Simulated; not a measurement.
**GaCH3 on Si (111)**

This session takes Si and sets out to compare the adsorption sites of GaCH3.

Computed with an electronic-structure code (DFT PBE+D3(BJ), scalar-relativistic, plane waves, PAW, unless a step's input says otherwise).

6 further runs of the same task are left out: 1 that didn't finish, 5 set aside as unsound or not needed.

### Step 1. Starting point

Symmetry: P3m1, No. 156, trigonal system. The conventional cell has a = 3.834 Å, b = 3.834 Å, c = 24.043 Å, α = 90.00°, β = 90.00°, γ = 120.00°. Si (site symmetry 3m) has 3 Si at 2.35 Å in its first shell of neighbours. Si (site symmetry 3m) has 4 Si at 2.35 Å in its first shell of neighbours. Around Si (site symmetry 3m) lie 4 Si at 2.34 to 2.35 Å. Around Si (site symmetry 3m) lie 4 Si at 2.34 to 2.40 Å. Si (site symmetry 3m) has 4 Si at 2.32 to 2.40 Å in its first shell of neighbours. Si (site symmetry 3m) has 3 Si at 2.32 Å in its first shell of neighbours.

As a file:

```
CELL_PARAMETERS angstrom
7.66719 0.00000 0.00000
-3.83359 6.63998 0.00000
0.00000 0.00000 24.04276
ATOMIC_POSITIONS crystal
Si 0.66667 0.33333 0.35354
Si 0.66667 0.83333 0.35354
Si 0.16667 0.33333 0.35354
Si 0.16667 0.83333 0.35354
Si 0.50000 0.50000 0.38608
Si 0.50000 0.00000 0.38608
Si 0.00000 0.50000 0.38608
Si 0.00000 0.00000 0.38608
Si 0.00000 0.50000 0.48373
Si 0.00000 0.00000 0.48373
Si 0.50000 0.50000 0.48373
Si 0.50000 0.00000 0.48373
Si 0.83333 0.66667 0.51532
Si 0.83333 0.16667 0.51532
Si 0.33333 0.66667 0.51532
Si 0.33333 0.16667 0.51532
Si 0.33333 0.66667 0.61529
Si 0.33333 0.16667 0.61529
Si 0.83333 0.66667 0.61529
Si 0.83333 0.16667 0.61529
Si 0.16667 0.83333 0.64365
Si 0.16667 0.33333 0.64365
Si 0.66667 0.83333 0.64365
Si 0.66667 0.33333 0.64365
```

Miller indices refer to the conventional cell of the relaxed bulk, Fd-3m (No. 227): a = 5.422 Å, b = 5.422 Å, c = 5.422 Å, α = 90.00°, β = 90.00°, γ = 90.00°.

It is a (111) slab, 7.0 Å thick as cut, with 17 Å of vacuum, in a 2×2 surface cell; its outer planes are Si (top) and Si (bottom). An earlier relaxation, lower half held, gave -15256.3080 eV, work function 4.79 eV (top face), 4.91 eV (bottom face), dipole along +c 0.034 e·Å per cell.

### Step 2. Start: GaCH3, top (Si)

File input.yaml:

```yaml
crystal:
  lattice:
    - [7.6671877233, 0.0, 0.0]
    - [-3.8335938617, 6.639979344, 0.0]
    - [0.0, 0.0, 28.4024616316]
  atoms:
    - { symbol: Si, position: [0.6666666667, 0.3333333333, 0.2992698348] }
    - { symbol: Si, position: [0.6666666667, 0.8333333333, 0.2992698348] }
    - { symbol: Si, position: [0.1666666667, 0.3333333333, 0.2992698348] }
    - { symbol: Si, position: [0.1666666667, 0.8333333333, 0.2992698348] }
    - { symbol: Si, position: [0.5, 0.5, 0.3268212872] }
    - { symbol: Si, position: [0.5, 0.0, 0.3268212872] }
    - { symbol: Si, position: [0.0, 0.5, 0.3268212872] }
    - { symbol: Si, position: [0.0, 0.0, 0.3268212872] }
    - { symbol: Si, position: [0.0, 0.5, 0.4094756444] }
    - { symbol: Si, position: [0.0, 0.0, 0.4094756444] }
    - { symbol: Si, position: [0.5, 0.5, 0.4094756444] }
    - { symbol: Si, position: [0.5, 0.0, 0.4094756444] }
    - { symbol: Si, position: [0.8333333333, 0.6666666667, 0.4362211224] }
    - { symbol: Si, position: [0.8333333333, 0.1666666667, 0.4362211224] }
    - { symbol: Si, position: [0.3333333333, 0.6666666667, 0.4362211224] }
    - { symbol: Si, position: [0.3333333333, 0.1666666667, 0.4362211224] }
    - { symbol: Si, position: [0.3333333333, 0.6666666667, 0.5208431979] }
    - { symbol: Si, position: [0.3333333333, 0.1666666667, 0.5208431979] }
    - { symbol: Si, position: [0.8333333333, 0.6666666667, 0.5208431979] }
    - { symbol: Si, position: [0.8333333333, 0.1666666667, 0.5208431979] }
    - { symbol: Si, position: [0.1666666667, 0.8333333333, 0.544848507] }
    - { symbol: Si, position: [0.1666666667, 0.3333333333, 0.544848507] }
    - { symbol: Si, position: [0.6666666667, 0.8333333333, 0.544848507] }
    - { symbol: Si, position: [0.6666666667, 0.3333333333, 0.544848507] }
    - { symbol: Ga, position: [0.6666666667, 0.8333333333, 0.6272357322] }
    - { symbol: C, position: [0.6666666667, 0.8333333333, 0.6976521639] }
    - { symbol: H, position: [0.5120921857, 0.7465325873, 0.7103165591] }
    - { symbol: H, position: [0.7534674127, 0.7655595984, 0.7103165591] }
    - { symbol: H, position: [0.7344404016, 0.9879078143, 0.7103165591] }
basis:
  ecutwfc: 420
kpoints:
  mp_grid: { grid: [6, 6, 1] }
hamiltonian:
  xc: pbe
  dispersion: d3bj
scf:
  occupations: { method: gaussian, width: 0.05 }
output:
  forces: true
  eigenvalues: true
relax:
  adjacent_minimum: "off"
  f_tol: 0.03
  max_steps: 70
  constraints: [{ sites: [0, 1, 2, 3, 4, 5, 6, 7, 8, 9, 10, 11] }]
efield:
  axis: 3
  dipole_correction: true
  ramp_width: 0.04
```

On the command line:

```bash
$ dft run input.yaml --threads 4 --pin off --max-ram 10240MiB --backend cpu --events-out ev --progress --plain --runs-dir out
```

The program printed:

```text
Warning: RAYON_NUM_THREADS=4 ignored (pool sized by the plan → 4); use --threads N
Engine: dft, x86_64-unknown-linux-gnu
Pseudopotentials: kind: paw
Pseudopotential: Si, paw, valence charge 4, recommended cutoff 420 eV (normal), Si.paw
Pseudopotential: Ga, paw, valence charge 13, recommended cutoff 420 eV (normal), Ga.paw
Pseudopotential: C, paw, valence charge 4, recommended cutoff 420 eV (normal), C.paw
Pseudopotential: H, paw, valence charge 1, recommended cutoff 420 eV (normal), H.paw
Functional definition: PBE
  parameter kappa = 0.804
  parameter beta = 0.06672455060314922
  exchange = pbe_x(kappa = kappa, mu = beta*pi^2/3)
  correlation = pbe_c(beta = beta)
Crystal: 29 atoms, lattice volume = 1445.968 Å³
Basis set: ecut = 420 eV, 28253 PW (Γ), exchange–correlation on 108×108×384 points (8 copies of the dense FFT grid, shifted against one another)
Bands: 87, of which v1, the nominal top of the filled ones, is band 58 counted from 1 (57 counted from 0)
Symmetry: 3 space group operations
Space group: P3 (ITA 143), of the structure as read, at distance tolerance 1.1e-4 Å
k-points: 8 of 36 (time reversal used)
Non-local potential: Si, projectors of the file, l = 0: 2, l = 1: 2, l = 2: 2
Non-local potential: Ga, projectors of the file, l = 0: 2, l = 1: 2, l = 2: 3, l = 3: 1
Non-local potential: C, projectors of the file, l = 0: 2, l = 1: 2, l = 2: 1
Non-local potential: H, projectors of the file, l = 0: 2, l = 1: 1
PAW form: soft (Blöchl's): semilocal exchange-correlation on the pseudo side does not see the compensation charge
PAW one-centre angular grid: Si, 110 points (default); XC on 64 Gauss nodes
PAW one-centre angular grid: Ga, 590 points (default); XC on 64 Gauss nodes
PAW one-centre angular grid: C, 110 points (default); XC on 64 Gauss nodes
PAW one-centre angular grid: H, 110 points (default); XC on 64 Gauss nodes
Initial density: superposition of atomic densities (neutral atoms: chi_scale 0, normalization atom), corrected by the library's trained network
Initial wavefunctions: pseudopotential atomic-orbital guess
Functional: x = pbe(κ = 0.804, μ = 0.2195149727645171), c = pbe(β = 0.06672455060314922)
SCF iter   1: F=—  HF=-19338.850072 eV  |F-HF|=—  |Δ(HF+E_count)|=         —  Δρ=4.27e-3  dr2=4.10e0  ethr=1.77e-3  p=0.336 e·Å  D=4.21e-2 V/Å  ΔV_dip=-1.20 eV  dr2_dipole=1.08e0  V_vac-E_F(+/−)=3.81/5.01 eV  ⟨swp⟩=9.1  Hψ=4156  notcnv=0  defer=63
efield: sawtooth ramp at fractional position 0.9848 (placed from the atoms, in the widest stretch of the axis that holds none; the zero of the levels goes with the place), width 0.0400; the density the first Hamiltonian is built on has a dipole p = 0.336 e·Å; the dipole correction subtracts the counter field D = 4.21e-2 V/Å, which shifts the + side's vacuum level by -1.20 eV against the − side's; the planar-averaged density in the ramp window peaks in size at 2.5e-5 e/Å³
preconditioner: auto → LDOS  [insulator: Δε(μ)=0.078 eV  Ē_g=7.730 eV  σ=0.050 eV  W_gap=0.58  n_scr=136 (ndim 8)  ℏωp=10.1 eV  f_vac=0.551  D(μ)=18.40/eV (n_scr^D=78)  ε∞_Penn≈2.7  β→1.0]
SCF iter   2: F=—  HF=-19338.662242 eV  |F-HF|=—  |Δ(HF+E_count)|=   1.88e-1  Δρ=1.54e-3  dr2=1.20e-1  ethr=1.77e-3  p=0.616 e·Å  D=7.71e-2 V/Å  ΔV_dip=-2.19 eV  dr2_dipole=6.31e-3  V_vac-E_F(+/−)=2.69/4.88 eV  ⟨swp⟩=3.0  Hψ=878  notcnv=0  defer=151
SCF iter   3: F=—  HF=-19338.647858 eV  |F-HF|=—  |Δ(HF+E_count)|=   1.44e-2  Δρ=8.31e-4  dr2=4.17e-2  ethr=1.03e-4  p=0.518 e·Å  D=6.48e-2 V/Å  ΔV_dip=-1.84 eV  dr2_dipole=4.10e-3  V_vac-E_F(+/−)=3.02/4.86 eV  ⟨swp⟩=3.0  Hψ=1190  notcnv=0  defer=175
SCF iter   4: F=—  HF=-19338.643572 eV  |F-HF|=—  |Δ(HF+E_count)|=   4.29e-3  Δρ=4.29e-4  dr2=9.71e-3  ethr=3.59e-5  p=0.520 e·Å  D=6.51e-2 V/Å  ΔV_dip=-1.85 eV  dr2_dipole=1.94e-3  V_vac-E_F(+/−)=2.99/4.84 eV  ⟨swp⟩=2.4  Hψ=1070  notcnv=0  defer=176
SCF iter   5: F=—  HF=-19338.642785 eV  |F-HF|=—  |Δ(HF+E_count)|=   7.87e-4  Δρ=1.52e-4  dr2=2.04e-3  ethr=8.37e-6  p=0.522 e·Å  D=6.53e-2 V/Å  ΔV_dip=-1.85 eV  dr2_dipole=1.64e-4  V_vac-E_F(+/−)=2.97/4.82 eV  ⟨swp⟩=2.0  Hψ=874  notcnv=0  defer=176
SCF iter   6: F=—  HF=-19338.642626 eV  |F-HF|=—  |Δ(HF+E_count)|=   1.59e-4  Δρ=7.19e-5  dr2=3.47e-4  ethr=1.76e-6  p=0.517 e·Å  D=6.47e-2 V/Å  ΔV_dip=-1.84 eV  dr2_dipole=8.50e-5  V_vac-E_F(+/−)=2.97/4.81 eV  ⟨swp⟩=2.0  Hψ=866  notcnv=0  defer=176
SCF iter   7: F=-19338.642580 eV  HF=-19338.642597 eV  |F-HF|=1.72e-5  |Δ(HF+E_count)|=   2.96e-5  Δρ=2.77e-5  dr2=2.16e-5  ethr=1.94e-8  p=0.514 e·Å  D=6.44e-2 V/Å  ΔV_dip=-1.83 eV  dr2_dipole=2.66e-6  V_vac-E_F(+/−)=2.97/4.80 eV  ⟨swp⟩=24.6  Hψ=5976  notcnv=0
SCF 1 converged in 7 iterations: F = -19338.642580 eV  dr2 = 2.16e-5
relax step   1: F+E_penalty+E_count = -19338.64257959 eV  Δ(F+E_penalty+E_count) = +0.000e0 eV  max|allowed force component| = 5.947e-1 eV/Å  Δτ_max = 0.0000 Å  (7 SCF iters, dr2 threshold 2.25e-5 eV, accepted)
[... 14 lines left out ...]
relax step   2: F+E_penalty+E_count = -19338.92222135 eV  Δ(F+E_penalty+E_count) = -2.796e-1 eV  max|allowed force component| = 3.088e-1 eV/Å  Δτ_max = 0.1934 Å  (8 SCF iters, dr2 threshold 2.21e-5 eV, accepted)
[... 12 lines left out ...]
relax step   3: F+E_penalty+E_count = -19338.96092677 eV  Δ(F+E_penalty+E_count) = -3.871e-2 eV  max|allowed force component| = 6.770e-2 eV/Å  Δτ_max = 0.1613 Å  (8 SCF iters, dr2 threshold 5.96e-6 eV, accepted)
[... 11 lines left out ...]
relax step   4: F+E_penalty+E_count = -19338.96251655 eV  Δ(F+E_penalty+E_count) = -1.590e-3 eV  max|allowed force component| = 2.579e-2 eV/Å  Δτ_max = 0.0203 Å  (8 SCF iters, accepted)
SCF converged after 8 iterations
Free energy (F): -19338.962517 eV
Harris-Foulkes:  -19338.962517 eV  (|F-HF|=3.09e-9)
Internal energy: -19338.947167 eV  (E = F + TS)
E sigma→0 (E₀):  -19338.954842 eV
Entropy (-TS):   -0.015349 eV (-0.529 meV/atom)
Fermi energy:    -0.345563 eV
Dipole field:    D = 0.045947 V/Å  (p = 0.367162 e·Å, saw-weighted, corrected)
Work function:   Φ+ = 3.4494 eV   Φ− = 4.7544 eV
Levels:          The Fermi level and band energies are counted from a zero that moves with the ramp; work functions are not
--- Per-component energies (eV) ---
  E_band       = -731.416085
  E_kinetic    = 1199.336642
  E_local      = -43577.017123  (includes V_loc(G=0)·N_el)
  E_nonlocal   = 1079.074671
  E_hartree    = 21145.515394
  E_xc         = -1459.847274
  E_vxc        = -1261.079071  (∫ρ·V_xc dr)
  E_paw        = -14389.552256  (= ΣΔE_a)
  E_vpaw       = -469.399717  (= ΣTr[D̂ρ^β])
  E_aug_tail   = -0.003969  (compensation charges beyond the density's cutoff)
  E_efield     = 0.008435  (sawtooth field / dipole correction)
  E_vefield    = 6.648744  (∫n·V_field dr)
  E_ewald      = 16670.440656
  E_disp       = -6.902343  (pairwise vdW)
  E_smearing   = -0.015349  (= −TS)
  E_closure    = -0.000000  (closes the sum)
  Σ components = -19338.962517   (vs F -19338.962517, Δ=0.00e0)
--- Forces (eV/Å), atoms counted from 1 ---
  atom   1  Si    -0.04234461    -0.02443158     0.56990460
  atom   2  Si     0.00000000    -0.00000000     0.59772583
  atom   3  Si     0.04233068    -0.02445572     0.56990460
  atom   4  Si     0.00001394     0.04888730     0.56990460
  atom   5  Si     0.00003156     0.00650198    -0.90384327
  atom   6  Si     0.00561510    -0.00327832    -0.90384327
  atom   7  Si    -0.00000000     0.00000000    -0.78062088
  atom   8  Si    -0.00564666    -0.00322365    -0.90384327
  atom   9  Si     0.00000000    -0.00000000     0.09197402
  atom  10  Si     0.06354199     0.03683006     0.36545005
  atom  11  Si     0.00012478    -0.07344401     0.36545005
  atom  12  Si    -0.06366676     0.03661395     0.36545005
  atom  13  Si    -0.00128344     0.00074248     0.00378285
  atom  14  Si    -0.00000128    -0.00148273     0.00378285
  atom  15  Si     0.00128473     0.00074025     0.00378285
  atom  16  Si    -0.00000000     0.00000000     0.00254738
  atom  17  Si     0.00628112     0.00361498     0.00663536
  atom  18  Si     0.00000000    -0.00000000    -0.01812672
  atom  19  Si    -0.00627122     0.00363212     0.00663536
  atom  20  Si    -0.00000990    -0.00724709     0.00663536
  atom  21  Si     0.00001324    -0.00101966    -0.00403151
  atom  22  Si    -0.00088967     0.00049837    -0.00403151
  atom  23  Si     0.00000000     0.00000000    -0.00219929
  atom  24  Si     0.00087643     0.00052129    -0.00403151
  atom  25  Ga     0.00000000    -0.00000000     0.00540636
  atom  26  C     -0.00000000    -0.00000000    -0.02578689
  atom  27  H      0.00140353     0.00104351     0.00517083
  atom  28  H     -0.00160547     0.00069374     0.00517083
  atom  29  H      0.00020194    -0.00173725     0.00517083
  max |Σ_I F_I| component: 1.27e-4 eV/Å
--- Band table (eV; the first three rows and the last of 8) ---
  k-point 0: bands = ["-16.4217", "-16.3670", "-16.3670", "-16.1938", "-16.1938", "-13.8869", "-12.0478", "-11.2316", "-10.3486", "-9.8096", "-9.8096", "-9.7983", "-9.3392", "-9.2140", "-9.2140", "-8.6039", "-8.3445", "-8.3445", "-7.6778", "-7.3316", "-7.3316", "-7.0924", "-7.0574", "-7.0574", "-6.9001", "-6.8868", "-6.8868", "-6.7378", "-6.7378", "-6.6620", "-6.0137", "-4.1646", "-3.4987", "-3.4808", "-3.4808", "-3.4386", "-3.1442", "-3.1442", "-2.9964", "-2.9964", "-2.9282", "-2.3612", "-2.3612", "-2.3514", "-2.2039", "-1.7622", "-1.7622", "-1.7054", "-1.3682", "-1.3682", "-1.1290", "-0.8932", "-0.8932", "-0.8344", "-0.8344", "-0.4898", "-0.4494", "-0.4494", "-0.4051", "-0.4051", "0.2826", "0.4616", "0.6680", "0.6680", "0.8999", "0.8999", "1.2225", "1.3744", "1.4028", "1.4028", "1.5119", "1.8976", "1.9156", "1.9156", "2.0855", "2.3062", "2.3314", "2.3314", "2.5819", "2.7122", "2.7122", "3.1182", "3.1261", "3.1261", "3.2289", "3.2891", "3.2891"]
[... 3 lines left out ...]
--- Relaxed structure (4 steps of the walk, 4 accepted, 0 SCFs on fresh bases) ---
  F+E_penalty+E_count = -19338.96251655 eV   max|allowed force component| = 2.579e-2 eV/Å
  atoms:
    - { symbol: Si, position: [0.6666666666666666, 0.3333333333333333, 0.2992698348] }
    - { symbol: Si, position: [0.6666666666666665, 0.8333333333333331, 0.2992698348] }
    - { symbol: Si, position: [0.1666666666666667, 0.33333333333333337, 0.2992698348] }
    - { symbol: Si, position: [0.16666666666666669, 0.8333333333333333, 0.2992698348] }
    - { symbol: Si, position: [0.49999999999999994, 0.4999999999999999, 0.3268212871999999] }
    - { symbol: Si, position: [0.49999999999999994, 8.93282893401168e-18, 0.3268212871999999] }
    - { symbol: Si, position: [5.551115123125783e-17, 0.49999999999999994, 0.3268212871999999] }
    - { symbol: Si, position: [1.6589539448417237e-17, 8.932828934011678e-18, 0.3268212871999999] }
    - { symbol: Si, position: [5.551115123125783e-17, 0.49999999999999994, 0.40947564439999995] }
    - { symbol: Si, position: [1.6589539448417237e-17, 8.932828934011678e-18, 0.40947564439999995] }
    - { symbol: Si, position: [0.49999999999999994, 0.4999999999999999, 0.40947564439999995] }
    - { symbol: Si, position: [0.49999999999999994, 8.93282893401168e-18, 0.40947564439999995] }
    - { symbol: Si, position: [0.8340286709404178, 0.6659760978206781, 0.4360257723068846] }
    - { symbol: Si, position: [0.8340239021793215, 0.16805257311973973, 0.4360257723068846] }
    - { symbol: Si, position: [0.33194742688026024, 0.665971329059582, 0.4360257723068846] }
    - { symbol: Si, position: [0.33333333333333337, 0.16666666666666666, 0.4367975803169862] }
    - { symbol: Si, position: [0.31713458300486574, 0.6585526954418985, 0.5201761689639786] }
    - { symbol: Si, position: [0.33333333333333337, 0.16666666666666666, 0.5209828474403689] }
    - { symbol: Si, position: [0.8414473045581012, 0.658581887562967, 0.5201761689639786] }
    - { symbol: Si, position: [0.8414181124370327, 0.18286541699513423, 0.5201761689639786] }
    - { symbol: Si, position: [0.16876847932731312, 0.8374994549448552, 0.550448776656117] }
    - { symbol: Si, position: [0.16873097561754224, 0.331231520672687, 0.550448776656117] }
    - { symbol: Si, position: [0.6666666666666665, 0.8333333333333331, 0.5347652592374629] }
    - { symbol: Si, position: [0.6625005450551447, 0.3312690243824577, 0.550448776656117] }
    - { symbol: Ga, position: [0.6666666666666665, 0.8333333333333331, 0.616663996968661] }
    - { symbol: C, position: [0.6666666666666665, 0.8333333333333331, 0.6857547935982506] }
    - { symbol: H, position: [0.5110240899860359, 0.7462968454087386, 0.698493619576906] }
    - { symbol: H, position: [0.7537031545912609, 0.764727244577297, 0.698493619576906] }
    - { symbol: H, position: [0.7352727554227028, 0.9889759100139639, 0.698493619576906] }
```

It took 73 s on 4 threads of Intel Xeon 6975P-C (Granite Rapids), shared host; peak memory 3.1 GiB.

Relaxation path:

```csv
step,energy from step 1 (eV/cell),largest force component (eV/Å)
1,0.0000,0.5947
2,-0.2796,0.3088
3,-0.3183,0.0677
4,-0.3199,0.0258
```

Step 1 is the start.

The cell repeats along c, and a dipole correction in the vacuum removes the field between the copies.

Atoms 1, 2, 3, 4, 5, 6, 7, 8, 9, 10, 11, 12 (counted from 1; the input counts from 0) are held at their places.

Read from this run: work function 3.45 eV (top face), 4.75 eV (bottom face); dipole along +c 0.367 e·Å per cell.

(Continued in part 2 of 2.)
